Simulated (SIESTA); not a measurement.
A run of SIESTA 5.4.2:

Ti3Ag.fdf

```
SystemName                      Ti3Ag
SystemLabel                     Ti3Ag
NumberOfSpecies                 2
NumberOfAtoms                   4
%block ChemicalSpeciesLabel
  1  47 Ag
  2  22 Ti
%endblock ChemicalSpeciesLabel

LatticeConstant                 1.0 Ang
%block LatticeVectors
     4.1870000000     0.0000000000     0.0000000000
     0.0000000000     4.1870000000     0.0000000000
     0.0000000000     0.0000000000     3.9500000000
%endblock LatticeVectors
AtomicCoordinatesFormat         Fractional
%block AtomicCoordinatesAndAtomicSpecies
     0.0000000000     0.0000000000     0.0000000000  1  Ag
     0.5000000000     0.5000000000     0.0000000000  2  Ti
     0.5000000000     0.0000000000     0.5000000000  2  Ti
     0.0000000000     0.5000000000     0.5000000000  2  Ti
%endblock AtomicCoordinatesAndAtomicSpecies

%block kgrid.MonkhorstPack
    7   0   0  0.0
    0   7   0  0.0
    0   0   7  0.0
%endblock kgrid.MonkhorstPack
XC.Functional                   GGA
XC.Authors                      PBEsol
PAO.BasisSize                   DZP
PAO.EnergyShift                 0.003 Ry
Mesh.Cutoff                     800 Ry
OccupationFunction              FD
ElectronicTemperature           0.05 eV
MaxSCFIterations                120
SCF.MustConverge                false
SCF.Mixer.Method                Pulay
SCF.Mixer.Weight                0.25
SCF.Mixer.History               8
SCF.DM.Tolerance                5.0e-05
SCF.H.Tolerance                 1.0e-03 eV
WriteForces                     true
Charge.Mulliken                 end
BandLinesScale                  ReciprocalLatticeVectors
%block BandLines
    1    0.000000   0.000000   0.000000  \Gamma
    8    0.000000   0.500000   0.000000  X
    8    0.500000   0.500000   0.000000  M
   11    0.000000   0.000000   0.000000  \Gamma
    8    0.000000   0.000000   0.500000  Z
    8    0.000000   0.500000   0.500000  R
    8    0.500000   0.500000   0.500000  A
   11    0.000000   0.000000   0.500000  Z
    1    0.000000   0.500000   0.000000  X
    8    0.000000   0.500000   0.500000  R
    1    0.500000   0.500000   0.000000  M
    8    0.500000   0.500000   0.500000  A
%endblock BandLines
%block PAO.Basis
  Ag 5
  n=4 0 2
    2.721 0.000
  n=5 0 2
    7.906 0.000
  n=4 1 2
    3.101 0.000
  n=5 1 1
    7.906
  n=4 2 2
    5.119 0.000
  Ti 5
  n=3 0 2
    3.151 0.000
  n=4 0 2
    8.703 0.000
  n=3 1 2
    3.568 0.000
  n=4 1 1
    8.703
  n=3 2 2
    6.267 0.000
%endblock PAO.Basis
```

Potentials or basis: PseudoDojo 0.4 standard (PBEsol files), DZP (energy shift 0.003 Ry; two zetas on semicore shells).

Command:

```console
$ siesta < Ti3Ag.fdf > Ti3Ag.out 2>&1
```

Hardware: 1 thread of Intel(R) Xeon(R) Platinum 8488C (Sapphire Rapids), on a shared host.

Q: Estimate the wall time of this run.

A: Wall time 2.5 min on 1 thread of Intel(R) Xeon(R) Platinum 8488C (Sapphire Rapids) (shared host), peak memory 0.52 GiB. Counts: scf iterations 14, k points 172, bands 92.
